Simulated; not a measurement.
# GaFe: what a guessed cell relaxes into, part 4 of 4

Where does this trial cell of GaFe go when cell and atoms are let free?

DFT PBE, scalar-relativistic, plane waves, PAW. Earlier steps stand in the parts before.

**5. Changing settings: ecutrho_ratio 6, chi_scale 0.0, ecutwfc left out**

Contents of input.yaml:

```yaml
crystal:
  lattice:
    - [0.0, 2.7774002886, 2.7774002886]
    - [2.7774002886, 0.0, 2.7774002886]
    - [2.7774002886, 2.7774002886, 0.0]
  atoms:
    - { symbol: Ga, position: [0.0, 0.0, 0.0] }
    - { symbol: Fe, position: [0.75, 0.75, 0.75], spin: 2.68 }
basis:
  ecutrho_ratio: 6
kpoints:
  mp_grid: { grid: [18, 18, 18] }
hamiltonian:
  xc: pbe
scf:
  occupations: { method: gaussian, width: 0.1 }
  initial_density: { chi_scale: 0.0 }
output:
  forces: true
  eigenvalues: true
  stress: true
magnetization:
  spin_polarized: true
```

Launch:

```console
$ dft run input.yaml --threads 1 --pin off --max-ram 2560MiB --backend cpu --events-out ev --progress --plain --runs-dir out
```

What it wrote:

```text
Warning: RAYON_NUM_THREADS=1 ignored (pool sized by the plan → 1); use --threads N
Engine: dft, aarch64-unknown-linux-gnu
Pseudopotentials: kind: paw
Pseudopotential: Ga, paw, valence charge 13, recommended cutoff 420 eV (normal), Ga.paw
Pseudopotential: Fe, paw, valence charge 16, recommended cutoff 420 eV (normal), Fe.paw
Functional definition: PBE
  parameter kappa = 0.804
  parameter beta = 0.06672455060314922
  exchange = pbe_x(kappa = kappa, mu = beta*pi^2/3)
  correlation = pbe_c(beta = beta)
Crystal: 2 atoms, lattice volume = 42.849 Å³
Basis set: ecut = 420 eV, 869 PW (Γ), exchange–correlation on 72×72×72 points (8 copies of the dense FFT grid, shifted against one another)
Bands: 20, of which v1, the nominal top of the filled ones, is band 15 counted from 1 (14 counted from 0)
Symmetry: 24 space group operations
Space group: F-43m (ITA 216), of the structure as read, at distance tolerance 3.5e-5 Å
Magnetic group: BNS 216.74 (UNI 1576), of the structure as read, at distance tolerance 3.5e-5 Å
k-points: 195 of 5832 (time reversal used)
Non-local potential: Ga, projectors of the file, l = 0: 2, l = 1: 2, l = 2: 3, l = 3: 1
Non-local potential: Fe, projectors of the file, l = 0: 3, l = 1: 2, l = 2: 3, l = 3: 1
PAW form: soft (Blöchl's): semilocal exchange-correlation on the pseudo side does not see the compensation charge
PAW one-centre angular grid: Ga, 590 points (default); XC on 64 Gauss nodes
PAW one-centre angular grid: Fe, 590 points (default); XC on 64 Gauss nodes
Initial density: superposition of atomic densities (chi_scale 0, normalization cell)
Starting moments: Σ|m| = 2.68 μB on 1 of 2 sites
Initial wavefunctions: pseudopotential atomic-orbital guess
Functional: x = pbe(κ = 0.804, μ = 0.2195149727645171), c = pbe(β = 0.06672455060314922)
iter 1 solved again at ethr=7.22e-4 eV; its pass at ethr=3.10e-3 eV (dr2=2.09e-1 eV) is discarded
SCF iter   1: F=—  HF=-8260.740247 eV  |F-HF|=—  |Δ(HF+E_count)|=         —  Δρ=3.04e-2 (↑2.48e-2 ↓3.04e-2)  dr2=2.11e-1  dr2_m=2.28e-1  M=2.657 μB ∫|m|=3.074 μB  β_m=0.30  ethr=7.22e-4  ⟨swp⟩=1.0  Hψ=42431  notcnv=0
Mixer restart at iter 1: flushing history
preconditioner: auto → Kerker (q_TF=auto, 2.556 Å⁻¹)  [metal: Δε(μ)=0.003 eV  Ē_g=11.968 eV  σ=0.100 eV  W_gap=0.02  n_scr=14 (ndim 8)  ℏωp=26.0 eV  f_vac=0.000  D(μ)=2.24/eV (n_scr^D=14)]
spin=Collinear: Kerker preconditioning applied to the charge; magnetization (m = ρ↑ − ρ↓) channel mixes plain (no charge-response kernel on spin).
SCF iter   2: F=—  HF=-8260.987234 eV  |F-HF|=—  |Δ(HF+E_count)|=   2.47e-1  Δρ=1.99e-2 (↑1.81e-2 ↓1.99e-2)  dr2=1.94e-1  dr2_m=8.66e-2  M=2.573 μB ∫|m|=3.031 μB  β_m=0.59  ethr=7.22e-4  ⟨swp⟩=2.0  Hψ=9779  notcnv=0
SCF iter   3: F=—  HF=-8261.492605 eV  |F-HF|=—  |Δ(HF+E_count)|=         —  Δρ=1.18e-2 (↑7.01e-3 ↓1.18e-2)  dr2=8.76e-2  dr2_m=1.82e-2  M=2.396 μB ∫|m|=2.934 μB  β_m=0.59  ethr=6.69e-4  ⟨swp⟩=3.0  Hψ=16083  notcnv=0  defer=29
Mixer restart at iter 3: flushing history
SCF iter   4: F=—  HF=-8261.531062 eV  |F-HF|=—  |Δ(HF+E_count)|=   3.85e-2  Δρ=9.38e-3 (↑4.06e-3 ↓9.38e-3)  dr2=6.29e-2  dr2_m=1.00e-2  M=2.362 μB ∫|m|=2.906 μB  β_m=0.69  ethr=3.02e-4  ⟨swp⟩=2.0  Hψ=12363  notcnv=0  defer=271
SCF iter   5: F=—  HF=-8261.545071 eV  |F-HF|=—  |Δ(HF+E_count)|=   1.40e-2  Δρ=9.12e-3 (↑9.12e-3 ↓6.74e-3)  dr2=6.00e-2  dr2_m=6.37e-4  M=2.344 μB ∫|m|=2.892 μB  β_m=0.58  ethr=2.17e-4  ⟨swp⟩=2.3  Hψ=14565  notcnv=0  defer=281
SCF iter   6: F=—  HF=-8261.529617 eV  |F-HF|=—  |Δ(HF+E_count)|=   1.55e-2  Δρ=2.68e-3 (↑1.66e-3 ↓2.68e-3)  dr2=5.33e-3  dr2_m=2.92e-4  M=2.337 μB ∫|m|=2.884 μB  β_m=0.79  ethr=2.07e-4  ⟨swp⟩=2.5  Hψ=15965  notcnv=0  defer=361
SCF iter   7: F=—  HF=-8261.537314 eV  |F-HF|=—  |Δ(HF+E_count)|=   7.70e-3  Δρ=1.43e-3 (↑7.93e-4 ↓1.43e-3)  dr2=1.71e-3  dr2_m=6.49e-5  M=2.356 μB ∫|m|=2.902 μB  β_m=0.89  ethr=1.84e-5  ⟨swp⟩=2.4  Hψ=12942  notcnv=0  defer=362
SCF iter   8: F=—  HF=-8261.537499 eV  |F-HF|=—  |Δ(HF+E_count)|=   1.85e-4  Δρ=1.26e-3 (↑8.56e-4 ↓1.26e-3)  dr2=1.71e-3  dr2_m=3.65e-5  M=2.361 μB ∫|m|=2.908 μB  β_m=0.79  ethr=5.89e-6  ⟨swp⟩=2.0  Hψ=13859  notcnv=0  defer=363
SCF iter   9: F=—  HF=-8261.537446 eV  |F-HF|=—  |Δ(HF+E_count)|=   5.30e-5  Δρ=4.53e-4 (↑4.16e-4 ↓4.53e-4)  dr2=3.14e-4  dr2_m=1.70e-6  M=2.360 μB ∫|m|=2.907 μB  β_m=0.90  ethr=5.88e-6  ⟨swp⟩=2.2  Hψ=11550  notcnv=0  defer=363
SCF iter  10: F=—  HF=-8261.537463 eV  |F-HF|=—  |Δ(HF+E_count)|=   1.64e-5  Δρ=1.84e-4 (↑1.46e-4 ↓1.84e-4)  dr2=4.75e-5  dr2_m=2.79e-7  M=2.359 μB ∫|m|=2.907 μB  β_m=0.87  ethr=1.08e-6  ⟨swp⟩=2.3  Hψ=10465  notcnv=0  defer=363
SCF iter  11: F=—  HF=-8261.537459 eV  |F-HF|=—  |Δ(HF+E_count)|=   3.31e-6  Δρ=1.65e-5 (↑1.65e-5 ↓1.10e-5)  dr2=2.93e-7  dr2_m=1.62e-8  M=2.359 μB ∫|m|=2.907 μB  β_m=0.94  ethr=1.64e-7  ⟨swp⟩=2.0  Hψ=9378  notcnv=0  defer=363
SCF iter  12: F=—  HF=-8261.537460 eV  |F-HF|=—  |Δ(HF+E_count)|=   1.99e-7  Δρ=3.18e-6 (↑3.18e-6 ↓1.90e-6)  dr2=7.60e-9  dr2_m=8.28e-10  M=2.359 μB ∫|m|=2.907 μB  β_m=0.97  ethr=1.01e-9  ⟨swp⟩=2.3  Hψ=12130  notcnv=0  defer=363
SCF iter  13: F=-8261.537460 eV  HF=-8261.537460 eV  |F-HF|=8.42e-10  |Δ(HF+E_count)|=   8.74e-9  Δρ=1.51e-6 (↑7.19e-7 ↓1.51e-6)  dr2=1.96e-9  dr2_m=8.43e-11  M=2.359 μB ∫|m|=2.907 μB  ethr=2.62e-11  ⟨swp⟩=4.6  Hψ=27954  notcnv=0
SCF 1 converged in 13 iterations: F = -8261.537460 eV  dr2 = 1.96e-9
SCF converged after 13 iterations
Magnetization: 2.3593 μB (15.6796 up, 13.3204 down)
Absolute magnetization: 2.9006 μB (∫|ρ↑−ρ↓|, with the PAW one-centre terms)
Spin contamination: 0.1677 ħ² per cell (⟨S²⟩ above its minimum at these occupations)
Per-site moments (μB) at R_I (Å): [(-0.09494212068560656, 0.9921859226424051), (2.48305554002174, 0.9921859226424051)]
Free energy (F): -8261.537460 eV
Harris-Foulkes:  -8261.537460 eV  (|F-HF|=8.42e-10)
Internal energy: -8261.530283 eV  (E = F + TS)
E sigma→0 (E₀):  -8261.533871 eV
Entropy (-TS):   -0.007177 eV (-3.588 meV/atom)
Fermi energy:    7.857189 eV
--- Per-component energies (eV) ---
  E_band       = -435.991185
  E_kinetic    = 463.150275
  E_local      = -5117.642366  (includes V_loc(G=0)·N_el)
  E_nonlocal   = 646.511250
  E_hartree    = 2244.079756
  E_xc         = -184.486255
  E_vxc        = -206.082269  (∫ρ·V_xc dr)
  E_paw        = -3355.119106  (= ΣΔE_a)
  E_vpaw       = -710.090284  (= ΣTr[D̂ρ^β])
  E_aug_tail   = -0.000090  (compensation charges beyond the density's cutoff)
  E_ewald      = -2958.023748
  E_smearing   = -0.007177  (= −TS)
  E_closure    = 0.000000  (closes the sum)
  Σ components = -8261.537460   (vs F -8261.537460, Δ=0.00e0)
--- Forces (eV/Å), atoms counted from 1 ---
  atom   1  Ga    -0.00000000     0.00000000    -0.00000000
  atom   2  Fe     0.00000000     0.00000000    -0.00000000
  max |Σ_I F_I| component: 2.50e-16 eV/Å
--- Stress (GPa, compression-positive) ---
        0.007453       0.000000       0.000000
       -0.000000       0.007453      -0.000000
        0.000000      -0.000000       0.007453
  P = ⅓ Tr σ = 0.0075 GPa (0.075 kbar)
--- Band table (eV; the first three rows and the last of 390) ---
  k-point 0 ↑: bands = ["-80.4346", "-46.5128", "-46.5128", "-46.5128", "-6.4480", "-6.4480", "-6.4480", "-6.4025", "-6.4025", "-0.3724", "5.2194", "5.2194", "5.2194", "5.3982", "5.3982", "14.1595", "14.1595", "14.1595", "15.5094", "15.8126"]
  k-point 1 ↑: bands = ["-80.4346", "-46.5128", "-46.5128", "-46.5128", "-6.4481", "-6.4477", "-6.4477", "-6.4023", "-6.4023", "-0.3311", "5.2076", "5.2236", "5.2236", "5.3997", "5.3997", "13.4503", "14.0040", "14.0040", "15.5629", "15.9890"]
  k-point 2 ↑: bands = ["-80.4346", "-46.5130", "-46.5128", "-46.5128", "-6.4484", "-6.4468", "-6.4468", "-6.4018", "-6.4018", "-0.2082", "5.1736", "5.2308", "5.2308", "5.4088", "5.4088", "12.2770", "13.6656", "13.6656", "15.5035", "16.3688"]
  k-point 194 ↓: bands = ["-77.6009", "-43.7388", "-43.7385", "-43.7380", "-6.4748", "-6.4663", "-6.4491", "-6.4329", "-6.4150", "2.5954", "5.9776", "6.4831", "7.3408", "7.8473", "7.9404", "8.6877", "8.6886", "9.9466", "16.4840", "17.3541"]
```

Run time: 41 s. Hardware: 1 thread of Arm Neoverse V2, shared host; peak memory 0.63 GiB.

| run | ending | energy change | pressure (GPa) | gap (eV) | abs. moment (μB) | force (eV/Å) | cycles | time |
| --- | --- | --- | --- | --- | --- | --- | --- | --- |
| step 4 | converged | 0 | 0.0 | 0.00 | 2.90 | 0.00 | - | 2.7 min |
| variant | converged | 0.0 meV/atom | 0.0 | 0.00 | 2.90 | 0.00 | 13 | 41 s |

Changing the numerical grids and start hardly moves the energy: 0.0 meV/atom.

**6. Results**

What follows sums up all 4 parts. Changes of volume or cell count from the first structure of part 1.

```
                              quantity                                                                      value
symmetry at the end (tolerance 0.05 Å)                                                space group F-43m (No. 216)
                     conventional cell  a = 5.555 Å, b = 5.555 Å, c = 5.555 Å, α = 90.00°, β = 90.00°, γ = 90.00°
                                volume                                                              21.42 Å³/atom
              energy over the elements                                                              +0.99 eV/atom
                       gap on the mesh                                                               none (metal)
                          total moment                                                               2.36 μB/cell
```

The space group F-43m (No. 216) is kept, and the volume per atom grows by 18.8 % from the first guess. The formation energy is positive, so the separate elements lie lower. No finished test with a distortion of lower symmetry is shown, so the end may be a saddle point. Other magnetic orders were not searched.
